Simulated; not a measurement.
# Li: stress in a strained cell

Li is deformed so: equal xy, yz and zx engineering shear strains of +1 %. What stress and forces result, by LAPW, PAW and all-electron datasets made for the crystal?

Program: an electronic-structure code. Level of theory: DFT LDA, scalar-relativistic. These are calculated values, not measurements.

## (1) The system as given

It takes space group Fm-3m (No. 225, cubic). Conventional cell: a = 4.404 Å, b = 4.404 Å, c = 4.404 Å, α = 90.00°, β = 90.00°, γ = 90.00°. Li (site symmetry m-3m) is surrounded by 12 Li at 3.11 Å.

As a file:

```xyz
1
Lattice="0.0000 2.2020 2.2020 2.2020 0.0000 2.2020 2.2020 2.2020 0.0000" Properties=species:S:1:pos:R:3 pbc="T T T"
Li    0.0000    0.0000    0.0000
```

## (2) After the deformation

Space group Fm-3m before, R-3m after.

## (3) LAPW, all electrons

input.yaml

```yaml
crystal:
  lattice:
    - [0.02202, 2.21301, 2.21301]
    - [2.21301, 0.02202, 2.21301]
    - [2.21301, 2.21301, 0.02202]
  atoms:
    - { symbol: Li, position: [0.0, 0.0, 0.0] }
kpoints:
  mp_grid: { grid: [16, 16, 16] }
  band_path:
    path:
      - [0.0, 0.0, 0.0]
      - [0.5, 0.5, 0.5]
      - [0.247543133, 0.5, 0.752456867]
      - [-0.247543133, 0.247543133, 0.5]
      - [0.0, 0.0, 0.5]
      - [0.0, 0.0, 0.0]
      - [-0.3737715665, 0.0, 0.3737715665]
      - [0.0, 0.3737715665, 0.6262284335]
      - [0.0, 0.5, 0.5]
    npoints: 5
scf:
  occupations: { method: fermi_dirac, width: 0.05 }
hamiltonian:
  xc: lda
  pseudopotentials: { kind: all_electron, lapw: { basis_error: 0.0005 } }
output:
  forces: true
  stress: true
  eigenvalues: true
```

On the command line:

```bash
> dft run input.yaml --threads 1 --pin off --max-ram 3072MiB --backend cpu --events-out ev --progress --plain --runs-dir out
```

Log, shortened:

```text
LAPW: plane waves up to 4.393 Å⁻¹, error target 5.0e-4 eV per atom; small_component_spin mean_spin; Li in spheres of 1.549 Å, 3 of its electrons in bands, Dirac shells []
[...]
Pseudopotentials: kind: all_electron
Pseudopotential: Li, LAPW, valence charge 3, Koelling and Harmon's equation, gaussian nucleus
Functional definition: SPW92
[...]
Crystal: 1 atoms, lattice volume = 21.353 Å³
Basis set: ecut = 73.52756592067068 eV, 27 PW (Γ), exchange–correlation at level 2
Bands: 6, of which v1, the nominal top of the filled ones, is band 2 counted from 1 (1 counted from 0)
Symmetry: 12 space group operations
Space group: R-3m (ITA 166), of the structure as read, at distance tolerance 2.8e-5 Å
k-points: 417 of 4096
[...]
SCF iter   1: F=—  HF=-201.639775 eV  |F-HF|=—  |Δ(HF+E_count)|=         —  Δρ=1.55e-3  dr2=5.39e-4  ethr=1.81e-5  ⟨swp⟩=4.1  Hψ=21832  notcnv=0
[...]
SCF iter   4: F=-201.638762 eV  HF=-201.638762 eV  |F-HF|=9.49e-10  |Δ(HF+E_count)|=   1.95e-7  Δρ=1.34e-6  dr2=3.83e-10  ethr=1.86e-8  ⟨swp⟩=2.0  Hψ=6946  notcnv=0
[...]
NSCF: frozen V_eff on 41 k-points
SCF converged after 4 iterations
Free energy (F): -201.638762 eV
[...]
E sigma→0 (E₀):  -201.636911 eV
Entropy (-TS):   -0.003701 eV (-3.701 meV/atom)
Fermi energy:    0.627041 eV
[...]
--- Forces (eV/Å), atoms counted from 1 ---
  atom   1  Li     0.00000000     0.00000000     0.00000000
[...]
--- Stress (GPa, compression-positive) ---
       -1.465990      -0.128501      -0.128501
       -0.128501      -1.465990      -0.128501
       -0.128501      -0.128501      -1.465990
  P = ⅓ Tr σ = -1.4660 GPa (-14.660 kbar)
--- Band table (eV; the first three rows and the last of 417) ---
  k-point 0: bands = ["-45.0890", "-2.7998", "14.0228", "14.3395", "14.3395", "17.9873"]
[...]
```

Wall time 3.9 s (1 thread of Arm Neoverse V2, shared host); peak memory 0.22 GiB.

This run gives: pressure -1.47 GPa; no gap.

## (4) PAW on the default files

input.yaml

```yaml
crystal:
  lattice:
    - [0.02202, 2.21301, 2.21301]
    - [2.21301, 0.02202, 2.21301]
    - [2.21301, 2.21301, 0.02202]
  atoms:
    - { symbol: Li, position: [0.0, 0.0, 0.0] }
kpoints:
  mp_grid: { grid: [16, 16, 16] }
scf:
  occupations: { method: fermi_dirac, width: 0.05 }
hamiltonian:
  xc: lda
  pseudopotentials: { kind: paw }
output:
  forces: true
  stress: true
  eigenvalues: true
  efg: { contact_densities: true }
```

On the command line:

```bash
> dft run input.yaml --threads 1 --pin off --max-ram 3072MiB --backend cpu --events-out ev --progress --plain --runs-dir out
```

Log, shortened:

```text
[...]
Pseudopotentials: kind: paw
Pseudopotential: Li, paw, valence charge 3, recommended cutoff 420 eV (normal)
Functional definition: SPW92
[...]
Crystal: 1 atoms, lattice volume = 21.353 Å³
Basis set: ecut = 420 eV, 411 PW (Γ)
Bands: 6, of which v1, the nominal top of the filled ones, is band 2 counted from 1 (1 counted from 0)
Symmetry: 12 space group operations
Space group: R-3m (ITA 166), of the structure as read, at distance tolerance 2.8e-5 Å
k-points: 417 of 4096
[...]
SCF iter   1: F=—  HF=-201.637692 eV  |F-HF|=—  |Δ(HF+E_count)|=         —  Δρ=4.25e-3  dr2=1.06e-3  ethr=1.77e-3  ⟨swp⟩=3.4  Hψ=19295  notcnv=0
[...]
SCF iter   6: F=-201.633445 eV  HF=-201.633445 eV  |F-HF|=0.00e0  |Δ(HF+E_count)|=  2.05e-12  Δρ=3.45e-9  dr2=7.99e-16  ethr=1.00e-12  ⟨swp⟩=1.4  Hψ=6901  notcnv=0
[...]
SCF converged after 6 iterations
Free energy (F): -201.633445 eV
[...]
E sigma→0 (E₀):  -201.631594 eV
Entropy (-TS):   -0.003704 eV (-3.704 meV/atom)
Fermi energy:    0.732480 eV
[...]
--- Forces (eV/Å), atoms counted from 1 ---
  atom   1  Li    -0.00000000     0.00000000     0.00000000
[...]
--- Stress (GPa, compression-positive) ---
       -1.473146      -0.128578      -0.128578
       -0.128578      -1.473146      -0.128578
       -0.128578      -0.128578      -1.473146
  P = ⅓ Tr σ = -1.4731 GPa (-14.731 kbar)
--- PAW observables at the nuclei: V_zz in 10²¹ V/m², potentials from the cell's mean, atoms counted from 1 ---
  atom   1  Li V_zz =    -0.004225   η = 0.0000   by run symmetry: allowed
            electrostatic potential = -159.795573 V   contact ρ = 91.635712 e/Å³
--- Band table (eV; the first three rows and the last of 417) ---
  k-point 0: bands = ["-44.9511", "-2.6937", "14.1234", "14.4401", "14.4401", "18.0850"]
[...]
```

Wall time 2.5 s (1 thread of Arm Neoverse V2, shared host); peak memory 0.33 GiB.

In short: pressure -1.47 GPa; no gap.

## (5) All-electron PAW on datasets made for the crystal

Edit input.yaml of step 4 so:

```diff
@@ -13,3 +13,3 @@
   xc: lda
-  pseudopotentials: { kind: paw }
+  pseudopotentials: { kind: all_electron, datasets: crystal }
 output:
```

On the command line:

```bash
> dft run input.yaml --threads 1 --pin off --max-ram 3072MiB --backend cpu --events-out ev --progress --plain --runs-dir out
```

Log, shortened:

```text
[...]
Pseudopotentials: kind: all_electron
Pseudopotential: Li, paw, valence charge 1, recommended cutoff 100 eV (normal), Koelling and Harmon's equation, gaussian nucleus
Functional definition: SPW92
[...]
Crystal: 1 atoms, lattice volume = 21.353 Å³
Basis set: ecut = 100 eV, 59 PW (Γ)
Bands: 5, of which v1, the nominal top of the filled ones, is band 1 counted from 1 (0 counted from 0)
Symmetry: 12 space group operations
Space group: R-3m (ITA 166), of the structure as read, at distance tolerance 2.8e-5 Å
k-points: 417 of 4096
[...]
SCF iter   1: F=—  HF=-201.638677 eV  |F-HF|=—  |Δ(HF+E_count)|=         —  Δρ=2.14e-3  dr2=1.18e-3  ethr=1.13e-4  ⟨swp⟩=3.2  Hψ=14131  notcnv=0
[...]
SCF iter   5: F=-201.638900 eV  HF=-201.638900 eV  |F-HF|=1.34e-10  |Δ(HF+E_count)|=   3.87e-7  Δρ=7.70e-7  dr2=1.28e-10  ethr=5.41e-8  ⟨swp⟩=1.7  Hψ=2397  notcnv=0
[...]
SCF converged after 5 iterations
[...]
Past the cutoffs: a stress includes 0.0000 GPa for waves and charges beyond them, in addition to the slope of what the spheres take
In the spheres:  the bands' charges fall short by 4.5e-7 e at most (sound up to 1e-3)
Fermi energy:    0.627013 eV
[...]
  The terms above E_closure are by the made datasets' own strengths, without shells solved beside the bands.
--- Forces (eV/Å), atoms counted from 1 ---
  atom   1  Li     0.00000000    -0.00000000     0.00000000
[...]
--- Stress (GPa, compression-positive) ---
       -1.467485      -0.128548      -0.128548
       -0.128548      -1.467485      -0.128548
       -0.128548      -0.128548      -1.467485
  P = ⅓ Tr σ = -1.4675 GPa (-14.675 kbar)
--- PAW observables at the nuclei: V_zz in 10²¹ V/m², potentials from the cell's mean, atoms counted from 1 ---
  atom   1  Li V_zz =    -0.003990   η = 0.0000   by run symmetry: allowed
            electrostatic potential = -159.435943 V   contact ρ = 91.641802 e/Å³
--- Band table (eV; the first three rows and the last of 417) ---
  k-point 0: bands = ["-2.7998", "14.0222", "14.3389"]
[...]
```

Run time: 3.2 s. Hardware: 1 thread of Arm Neoverse V2, shared host; peak memory 0.26 GiB.

Read from it: pressure -1.47 GPa; no gap.

## (6) Side by side

Stress (GPa, compression positive):

```tsv
method	xx	yy	zz	yz	xz	xy
LAPW	-1.47	-1.47	-1.47	-0.13	-0.13	-0.13
PAW	-1.47	-1.47	-1.47	-0.13	-0.13	-0.13
crystal datasets	-1.47	-1.47	-1.47	-0.13	-0.13	-0.13
```

| method | pressure (GPa) | Vzz Li (10²¹ V/m²) | SCF cycles, all passes |
| --- | --- | --- | --- |
| LAPW | -1.47 | – | 4 |
| PAW | -1.47 | 0.00 | 6 |
| crystal datasets | -1.47 | 0.00 | 5 |

## (7) Results

| quantity | value |
| --- | --- |
| pressure | LAPW -1.47, PAW -1.47, crystal datasets -1.47 GPa |
| largest shear or deviatoric stress (LAPW) | 0.13 GPa |

**Reading.** The largest part of the stress beyond the pressure is 0.13 GPa in size. No run of the undeformed cell stands beside it, so the pressure holds what the given cell had before the change. PAW: stress within 0.01 GPa of LAPW. Crystal datasets: stress within 0.01 GPa of LAPW.
